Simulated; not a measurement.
**CH3F3OTi: one molecule under many settings**

Aim: run CH3F3OTi under a spread of inputs, and see what each costs and gives.

Method: the settings change from run to run; program: unnamed code, Gaussian basis.

### 1 The relaxed structure

An earlier PBE0-D4 in a triple-zeta def2 set relaxation fixed the geometry.

SMILES `C[O][Ti]([F])([F])[F]`, 9 atoms, charge 0, spin multiplicity 1.

Atoms are counted from 1 here; the program's logs count them from 0.

Bond lengths: C1–O2 1.395 Å, C1–H7 1.093 Å, C1–H8 1.093 Å, C1–H9 1.093 Å, O2–Ti3 1.735 Å, Ti3–F4 1.757 Å, Ti3–F5 1.757 Å, Ti3–F6 1.757 Å. Angles: O2–C1–H7 109.7°, O2–C1–H8 109.7°, O2–C1–H9 109.7°, H7–C1–H8 109.2°, H7–C1–H9 109.2°, H8–C1–H9 109.2°, C1–O2–Ti3 179.6°, O2–Ti3–F4 109.4°, O2–Ti3–F5 109.4°, O2–Ti3–F6 109.4°, F4–Ti3–F5 109.6°, F4–Ti3–F6 109.5°, F5–Ti3–F6 109.6°.

Coordinates:

```xyz
9
charge 0, multiplicity 1
C     0.2736   -1.2649    0.9777
O     0.0514   -0.1778    0.1327
Ti   -0.2358    1.1726   -0.9177
F    -1.3176    0.6843   -2.2126
F     1.2891    1.7166   -1.5993
F    -0.9693    2.4790   -0.0007
H    -0.0929   -1.0327    1.9808
H    -0.2540   -2.1424    0.5957
H     1.3438   -1.4808    1.0263
```

### 2 RPA/def2-TZVP

Contents of in.yaml:

```yaml
crystal:
  periodic: [false, false, false]
  atoms:
    - {symbol: C, position_ang: [0.273607, -1.264898, 0.977748]}
    - {symbol: O, position_ang: [0.051404, -0.177822, 0.132684]}
    - {symbol: Ti, position_ang: [-0.235760, 1.172555, -0.917688]}
    - {symbol: F, position_ang: [-1.317578, 0.684270, -2.212644]}
    - {symbol: F, position_ang: [1.289138, 1.716554, -1.599256]}
    - {symbol: F, position_ang: [-0.969287, 2.478981, -0.000697]}
    - {symbol: H, position_ang: [-0.092865, -1.032690, 1.980790]}
    - {symbol: H, position_ang: [-0.253955, -2.142400, 0.595662]}
    - {symbol: H, position_ang: [1.343797, -1.480849, 1.026300]}
basis:
  gaussian: {orbitals: def2-TZVP}
hamiltonian: {xc: {name: HF}}
correlation: {method: rpa}
```

Run with:

```
> dft run in.yaml --threads 4 --pin off --events-out ev --progress --plain --max-ram 11315MiB
```

Output:

```text
Functional definition: HF
  name "HF"
  cite "Fock, Z. Phys. 61, 126 (1930) doi:10.1007/BF01340294"
  parent pbe
  exchange = exact_x
  correlation = 0
1578 factors; integrals over basis functions are off by at most 1.3e-3 eV
mean field evaluation 1: about -34322.0891 eV, gradient 7.2e1 eV
mean field evaluation 2: about -34322.2093 eV, gradient 7.3e1 eV
mean field evaluation 4: about -34330.8052 eV, gradient 5.9e0 eV
mean field evaluation 8: about -34330.8987 eV, gradient 5.8e-1 eV
mean field evaluation 16: about -34330.9001 eV, gradient 6.9e-7 eV
mean field -34330.90005472 eV, -1261.6373066910 hartree, gradient 6.9e-7 eV, S^2 0.000000; 0 other end points of the search recorded, 0 dependent functions left out
10 core orbitals not correlated: weight in the atoms' cores, before any rotation towards them, 1.000 or more for the frozen orbitals, at most 0.000 for the correlated occupied ones
reference -34330.90005472 eV, -1261.6373066910 hartree; 23, 23 occupied and 185, 185 virtual orbitals, 1578 factors
Total energy: -34377.61868243 eV, -1263.3541845924 hartree
```

Run time: 4.7 s. Hardware: 4 threads of Arm Neoverse V1, shared host; peak memory 0.54 GiB.

### 3 SPW92/6-31G*

This run has charge +1, multiplicity 2.

in.yaml: that of step 2 with these lines changed.

```diff
@@ -13,4 +13,6 @@
 basis:
-  gaussian: {orbitals: def2-TZVP}
-hamiltonian: {xc: {name: HF}}
-correlation: {method: rpa}
+  gaussian: {orbitals: "6-31G*"}
+total_charge: 1
+magnetization: {spin_polarized: true, initial_magnetization: 1}
+hamiltonian: {xc: {name: SPW92}}
+output: {forces: true}
```

The command is unchanged.

Output, shortened:

```text
Functional definition: SPW92
  name "SPW92"
  cite "Dirac, Proc. Camb. Phil. Soc. 26, 376 (1930) doi:10.1017/S0305004100016108"
  cite "Slater, Phys. Rev. 81, 385 (1951) doi:10.1103/PhysRev.81.385"
  cite "Perdew & Wang, Phys. Rev. B 45, 13244 (1992) doi:10.1103/PhysRevB.45.13244"
[...]
1224 factors; their error is unknown
[...]
mean field -34261.85548588 eV, -1259.0999655862 hartree, gradient 1.9e-6 eV, S^2 0.752590; 20 other end points of the search recorded, 0 dependent functions left out
[...]
reference -34261.85556700 eV, -1259.0999685673 hartree; 33, 32 occupied and 84, 85 virtual orbitals, 1224 factors
Total energy: -34261.85556700 eV, -1259.0999685673 hartree
Atom 0 at     0.273607    -1.264898     0.977748 Å, force     0.581292     2.846185    -0.238602 eV/Å
Atom 1 at     0.051404    -0.177822     0.132684 Å, force     0.594031    -3.745200     2.597722 eV/Å
Atom 2 at    -0.235760     1.172555    -0.917688 Å, force    -0.633526     4.092840    -2.852619 eV/Å
Atom 3 at    -1.317578     0.684270    -2.212644 Å, force     0.797737     0.156513     1.051182 eV/Å
Atom 4 at     1.289138     1.716554    -1.599256 Å, force    -1.361991    -0.575595     0.743102 eV/Å
Atom 5 at    -0.969287     2.478981    -0.000697 Å, force     0.734418    -1.282067    -0.739785 eV/Å
Atom 6 at    -0.092865    -1.032690     1.980790 Å, force    -0.782442     0.011928     0.463245 eV/Å
Atom 7 at    -0.253955    -2.142400     0.595662 Å, force    -0.614225    -1.040233    -0.511156 eV/Å
Atom 8 at     1.343797    -1.480849     1.026300 Å, force     0.684706    -0.464373    -0.513090 eV/Å
Dipole moment:     0.212718    -1.311842     0.925537 e Å
```

Wall time 12 s (4 threads of Arm Neoverse V1, shared host).

Largest force 5.029 eV/Å, ⟨S²⟩ 0.753.

### 4 wB97/def2-TZVPD

This run has a grid of angular degree 47.

in.yaml: that of step 3 with these lines changed.

```diff
@@ -13,6 +13,3 @@
 basis:
-  gaussian: {orbitals: "6-31G*"}
-total_charge: 1
-magnetization: {spin_polarized: true, initial_magnetization: 1}
-hamiltonian: {xc: {name: SPW92}}
-output: {forces: true}
+  gaussian: {orbitals: def2-TZVPD, final_grid: {core_spheres: 20, valence_spheres: 16, degree: 47}}
+hamiltonian: {xc: {name: wB97}}
```

Same command.

Output, shortened:

```text
Functional definition: wB97
  name "wB97"
  cite "Chai & Head-Gordon, J. Chem. Phys. 128, 084106 (2008) doi:10.1063/1.2834918"
  cite "Becke, J. Chem. Phys. 107, 8554 (1997) doi:10.1063/1.475007"
[...]
  # The coefficients of nought are those of the uniform gas.
[...]
      + integral(e_c_pw_opposite_spin*poly(b97_u_opposite, 1, cos1, cos2, cos3, cos4))
1528 factors; their error is unknown
549 factors; integrals over basis functions are off by at most 3.6e-5 eV
[...]
mean field -34410.02615260 eV, -1264.5451371545 hartree, gradient 3.3e-5 eV, S^2 0.000000; 0 other end points of the search recorded, 0 dependent functions left out
reference -34410.02613419 eV, -1264.5451364782 hartree; 33, 33 occupied and 239, 239 virtual orbitals, 1528 factors
Total energy: -34410.02613419 eV, -1264.5451364782 hartree
```

Run time: 7 s. Hardware: 4 threads of Arm Neoverse V1, shared host; peak memory 0.68 GiB.

### 5 B3LYP5/6-31G

in.yaml: that of step 4 with these lines changed.

```diff
@@ -13,3 +13,4 @@
 basis:
-  gaussian: {orbitals: def2-TZVPD, final_grid: {core_spheres: 20, valence_spheres: 16, degree: 47}}
-hamiltonian: {xc: {name: wB97}}
+  gaussian: {orbitals: 6-31G}
+hamiltonian: {xc: {name: B3LYP5}}
+output: {forces: true}
```

Same command.

Output, shortened:

```text
Functional definition: B3LYP5
  name "B3LYP5"
  cite "Stephens, Devlin, Chabalowski & Frisch, J. Phys. Chem. 98, 11623 (1994) doi:10.1021/j100096a001"
  cite "Becke, Phys. Rev. A 38, 3098 (1988) doi:10.1103/PhysRevA.38.3098"
  cite "Lee, Yang & Parr, Phys. Rev. B 37, 785 (1988) doi:10.1103/PhysRevB.37.785"
  cite "Vosko, Wilk & Nusair, Can. J. Phys. 58, 1200 (1980) doi:10.1139/p80-159"
[...]
927 factors; integrals over basis functions are off by at most 3.3e-4 eV
[...]
mean field -34396.10018667 eV, -1264.0333673462 hartree, gradient 2.1e-5 eV, S^2 0.000000; 0 other end points of the search recorded, 0 dependent functions left out
[...]
reference -34396.10049602 eV, -1264.0333787145 hartree; 33, 33 occupied and 47, 47 virtual orbitals, 927 factors
Total energy: -34396.10049602 eV, -1264.0333787145 hartree
Atom 0 at     0.273607    -1.264898     0.977748 Å, force     0.162348    -0.782819     0.608591 eV/Å
Atom 1 at     0.051404    -0.177822     0.132684 Å, force    -0.108537     0.528593    -0.410949 eV/Å
Atom 2 at    -0.235760     1.172555    -0.917688 Å, force     0.064612    -0.292091     0.227262 eV/Å
Atom 3 at    -1.317578     0.684270    -2.212644 Å, force    -0.497883    -0.185331    -0.614930 eV/Å
Atom 4 at     1.289138     1.716554    -1.599256 Å, force     0.683150     0.282390    -0.336516 eV/Å
Atom 5 at    -0.969287     2.478981    -0.000697 Å, force    -0.340182     0.627967     0.387543 eV/Å
Atom 6 at    -0.092865    -1.032690     1.980790 Å, force    -0.020240    -0.019441     0.106516 eV/Å
Atom 7 at    -0.253955    -2.142400     0.595662 Å, force    -0.033040    -0.105115    -0.000258 eV/Å
Atom 8 at     1.343797    -1.480849     1.026300 Å, force     0.089771    -0.054152     0.032741 eV/Å
Dipole moment:     0.127273    -0.612949     0.476590 e Å
```

Run time: 1.9 s. Hardware: 4 threads of Arm Neoverse V1, shared host.

Largest force 1.005 eV/Å, dipole 3.78 D.

### 6 wB97X-V/STO-3G

Set apart from the defaults: charge +1, multiplicity 2, atoms shaken by 0.15 Å, high accuracy, the search for lower states set to off.

Contents of in.yaml:

```yaml
crystal:
  periodic: [false, false, false]
  atoms:
    - {symbol: C, position_ang: [0.179959, -1.179074, 0.951764]}
    - {symbol: O, position_ang: [0.062042, -0.119969, -0.149832]}
    - {symbol: Ti, position_ang: [-0.135145, 1.411655, -1.080887]}
    - {symbol: F, position_ang: [-1.309222, 0.811467, -1.946604]}
    - {symbol: F, position_ang: [1.311241, 1.790180, -1.502280]}
    - {symbol: F, position_ang: [-0.998798, 2.569905, 0.119664]}
    - {symbol: H, position_ang: [0.215145, -0.982819, 1.935180]}
    - {symbol: H, position_ang: [-0.192118, -2.096003, 0.711664]}
    - {symbol: H, position_ang: [1.292811, -1.353659, 1.192528]}
basis:
  gaussian: {orbitals: STO-3G}
total_charge: 1
magnetization: {spin_polarized: true, initial_magnetization: 1}
hamiltonian: {xc: {name: wB97X-V}}
accuracy: high
scf: {lower_state_search: off}
```

The command is unchanged.

Output, shortened:

```text
Functional definition: wB97X-V
  name "wB97X-V"
  cite "Mardirossian & Head-Gordon, Phys. Chem. Chem. Phys. 16, 9904 (2014) doi:10.1039/C3CP54374A"
  cite "Becke, J. Chem. Phys. 107, 8554 (1997) doi:10.1063/1.475007"
  cite "Vydrov & Van Voorhis, J. Chem. Phys. 133, 244103 (2010) doi:10.1063/1.3521275"
[...]
      + integral(e_c_pw_opposite_spin*poly(b97_u_opposite, cos0, cos1)) + vv10(b, c)
[...]
1054 factors; integrals over basis functions are off by at most 4.1e-9 eV
274 factors; integrals over basis functions are off by at most 9.1e-10 eV
[...]
mean field -33996.60437090 eV, -1249.3521669044 hartree, gradient 8.2e-8 eV, S^2 0.756911; 0 other end points of the search recorded, 0 dependent functions left out
reference -33996.60437077 eV, -1249.3521668996 hartree; 33, 32 occupied and 13, 14 virtual orbitals, 1054 factors
Total energy: -33996.60437077 eV, -1249.3521668996 hartree
Checks for a lower state left out: stability, starts, cluster_reference, orbital_swaps, neighbouring_geometries, increment
```

Run time: 39 s. Hardware: 4 threads of Arm Neoverse V1, shared host.

⟨S²⟩ 0.757.

### 7 r2SCAN/def2-mTZVP

Options: the search for lower states set to light.

Contents of in.yaml:

```yaml
crystal:
  periodic: [false, false, false]
  atoms:
    - {symbol: C, position_ang: [0.273607, -1.264898, 0.977748]}
    - {symbol: O, position_ang: [0.051404, -0.177822, 0.132684]}
    - {symbol: Ti, position_ang: [-0.235760, 1.172555, -0.917688]}
    - {symbol: F, position_ang: [-1.317578, 0.684270, -2.212644]}
    - {symbol: F, position_ang: [1.289138, 1.716554, -1.599256]}
    - {symbol: F, position_ang: [-0.969287, 2.478981, -0.000697]}
    - {symbol: H, position_ang: [-0.092865, -1.032690, 1.980790]}
    - {symbol: H, position_ang: [-0.253955, -2.142400, 0.595662]}
    - {symbol: H, position_ang: [1.343797, -1.480849, 1.026300]}
basis:
  gaussian: {orbitals: def2-mTZVP}
hamiltonian: {xc: {name: r2SCAN}}
scf: {lower_state_search: light}
```

The command is unchanged.

Output:

```text
Functional definition: r2SCAN
  name "r2SCAN"
  cite "Furness, Kaplan, Ning, Perdew & Sun, J. Phys. Chem. Lett. 11, 8208 (2020) doi:10.1021/acs.jpclett.0c02405"
  cite "Furness, Kaplan, Ning, Perdew & Sun, J. Phys. Chem. Lett. 11, 9248 (2020) doi:10.1021/acs.jpclett.0c03077"
  parent r2scan
  parameter k0 = 0.174
  parameter k1 = 0.065
  parameter a1 = 4.9479
  exchange = r2scan_x(k0 = k0, k1 = k1, a1 = a1)
  correlation = r2scan_c
1239 factors; their error is unknown
mean field evaluation 1: about -34391.6754 eV, gradient 9.2e1 eV
mean field evaluation 2: about -33994.0694 eV, gradient 5.3e2 eV
mean field evaluation 4: about -34403.1288 eV, gradient 3.5e1 eV
mean field evaluation 8: about -34405.3653 eV, gradient 2.1e-1 eV
mean field evaluation 16: about -34405.3323 eV, gradient 1.4e-3 eV
mean field -34405.33229223 eV, -1264.3726409676 hartree, gradient 4.0e-5 eV, S^2 0.000000; 0 other end points of the search recorded, 0 dependent functions left out
reference -34405.33230373 eV, -1264.3726413902 hartree; 33, 33 occupied and 109, 109 virtual orbitals, 1239 factors
Total energy: -34405.33230373 eV, -1264.3726413902 hartree
```

It took 3.5 s on 4 threads of Arm Neoverse V1, shared host.

### 8 BLYP/STO-3G

This run has relativity set to scalar.

in.yaml: that of step 7 with these lines changed.

```diff
@@ -13,4 +13,4 @@
 basis:
-  gaussian: {orbitals: def2-mTZVP}
-hamiltonian: {xc: {name: r2SCAN}}
-scf: {lower_state_search: light}
+  gaussian: {orbitals: STO-3G}
+hamiltonian: {xc: {name: BLYP}, pseudopotentials: {relativity: scalar}}
+output: {forces: true}
```

Same command.

Output, shortened:

```text
Functional definition: BLYP
  name "BLYP"
  cite "Becke, Phys. Rev. A 38, 3098 (1988) doi:10.1103/PhysRevA.38.3098"
  cite "Lee, Yang & Parr, Phys. Rev. B 37, 785 (1988) doi:10.1103/PhysRevB.37.785"
[...]
649 factors; integrals over basis functions are off by at most 1.2e-4 eV
[...]
mean field -34110.98548946 eV, -1253.5555954813 hartree, gradient 4.3e-5 eV, S^2 0.000000; 0 other end points of the search recorded, 0 dependent functions left out
[...]
reference -34110.98574837 eV, -1253.5556049961 hartree; 33, 33 occupied and 13, 13 virtual orbitals, 649 factors
Total energy: -34110.98574837 eV, -1253.5556049961 hartree
Relativity: scalar
Atom 0 at     0.273607    -1.264898     0.977748 Å, force     0.068058    -0.324457     0.252229 eV/Å
Atom 1 at     0.051404    -0.177822     0.132684 Å, force    -0.344063     1.678386    -1.304786 eV/Å
Atom 2 at    -0.235760     1.172555    -0.917688 Å, force    -0.140960     0.652260    -0.507572 eV/Å
Atom 3 at    -1.317578     0.684270    -2.212644 Å, force     0.583240     0.391001     0.636809 eV/Å
Atom 4 at     1.289138     1.716554    -1.599256 Å, force    -0.879818    -0.190312     0.293183 eV/Å
Atom 5 at    -0.969287     2.478981    -0.000697 Å, force     0.387475    -0.617463    -0.605574 eV/Å
Atom 6 at    -0.092865    -1.032690     1.980790 Å, force    -0.297093    -0.034285     1.155957 eV/Å
Atom 7 at    -0.253955    -2.142400     0.595662 Å, force    -0.450862    -1.093001    -0.165512 eV/Å
Atom 8 at     1.343797    -1.480849     1.026300 Å, force     1.074023    -0.462129     0.245264 eV/Å
Dipole moment:     0.048887    -0.237260     0.184455 e Å
```

Wall time 0.85 s (4 threads of Arm Neoverse V1, shared host).

Largest force 2.154 eV/Å, dipole 1.46 D.

### 9 r2SCAN50/cc-pVTZ-DK

Set apart from the defaults: D3(BJ) dispersion.

in.yaml: that of step 8 with these lines changed.

```diff
@@ -13,4 +13,4 @@
 basis:
-  gaussian: {orbitals: STO-3G}
-hamiltonian: {xc: {name: BLYP}, pseudopotentials: {relativity: scalar}}
+  gaussian: {orbitals: cc-pVTZ-DK}
+hamiltonian: {xc: {name: r2SCAN50}, dispersion: d3bj}
 output: {forces: true}
```

Same command.

Output, shortened:

```text
Warning: the engine holds no damping parameters fitted to this dispersion correction and functional, so the run takes those fitted to r2scan50 beside the three-body term, which d3bj leaves out (hamiltonian.dispersion, under Limitations)
Functional definition: r2SCAN50
  name "r2SCAN50"
  cite "Bursch, Neugebauer, Ehlert & Grimme, J. Chem. Phys. 156, 134105 (2022) doi:10.1063/5.0086040"
  cite "Furness, Kaplan, Ning, Perdew & Sun, J. Phys. Chem. Lett. 11, 8208 (2020) doi:10.1021/acs.jpclett.0c02405"
  cite "Furness, Kaplan, Ning, Perdew & Sun, J. Phys. Chem. Lett. 11, 9248 (2020) doi:10.1021/acs.jpclett.0c03077"
  parent r2scan
[...]
1760 factors; their error is unknown
[...]
mean field -34527.81012310 eV, -1268.8736182337 hartree, gradient 2.4e-5 eV, S^2 0.000000; 0 other end points of the search recorded, 0 dependent functions left out
[...]
reference -34527.81013859 eV, -1268.8736188029 hartree; 33, 33 occupied and 227, 227 virtual orbitals, 1760 factors
Total energy: -34527.86546519 eV, -1268.8756520178 hartree
Relativity: scalar
Atom 0 at     0.273607    -1.264898     0.977748 Å, force     0.004760    -0.023729     0.018407 eV/Å
Atom 1 at     0.051404    -0.177822     0.132684 Å, force    -0.048829     0.217310    -0.169320 eV/Å
Atom 2 at    -0.235760     1.172555    -0.917688 Å, force     0.024302    -0.117701     0.091453 eV/Å
Atom 3 at    -1.317578     0.684270    -2.212644 Å, force     0.366485     0.183408     0.429743 eV/Å
Atom 4 at     1.289138     1.716554    -1.599256 Å, force    -0.524505    -0.169630     0.220512 eV/Å
Atom 5 at    -0.969287     2.478981    -0.000697 Å, force     0.247181    -0.430132    -0.326258 eV/Å
Atom 6 at    -0.092865    -1.032690     1.980790 Å, force     0.121171    -0.062465    -0.352295 eV/Å
Atom 7 at    -0.253955    -2.142400     0.595662 Å, force     0.175376     0.313500     0.117146 eV/Å
Atom 8 at     1.343797    -1.480849     1.026300 Å, force    -0.365940     0.089439    -0.029388 eV/Å
Dipole moment:     0.118130    -0.567062     0.440928 e Å
```

It took 11 s on 4 threads of Arm Neoverse V1, shared host; peak memory 0.93 GiB.

Largest force 0.594 eV/Å, dipole 3.50 D.

### 10 All runs side by side

```csv
level,charge,multiplicity,geometry,functions,energy (eV),time
RPA/def2-TZVP,0,1,relaxed,218,-34377.619,4.7 s
SPW92/6-31G*,1,2,relaxed,117,-34261.856,12 s
wB97/def2-TZVPD,0,1,relaxed,272,-34410.026,7 s
B3LYP5/6-31G,0,1,relaxed,80,-34396.100,1.9 s
wB97X-V/STO-3G,1,2,shaken,46,-33996.604,39 s
r2SCAN/def2-mTZVP,0,1,relaxed,142,-34405.332,3.5 s
BLYP/STO-3G,0,1,relaxed,46,-34110.986,0.85 s
r2SCAN50/cc-pVTZ-DK,0,1,relaxed,260,-34527.865,11 s
```

### 11 Results

| quantity | value |
| --- | --- |
| runs | 8 |
| quickest | BLYP/STO-3G, 0.85 s |
| slowest | wB97X-V/STO-3G, 39 s |
| spread of total energies, same state and geometry | 416.9 eV |
| dipole, same state and geometry | 1.46 to 3.78 D |

In words: Run time spans a factor of 45, from BLYP/STO-3G to wB97X-V/STO-3G. The jobs differ in tasks and options as well as level. Total energies at one charge and spin differ by 417 eV between levels, so only differences within one level mean anything. Some of these runs are scalar-relativistic and others not, which shifts the totals of all-electron atoms past neon by several eV an atom and more; core potentials, where a basis has them, take the core out of the total altogether. At the PBE0-D4/def2-TZVP geometry and in the same state, the sound runs without point charges leave forces up to 2.15 eV/Å (BLYP/STO-3G). At that geometry and state the dipole changes by 158 % between the lowest and highest value.
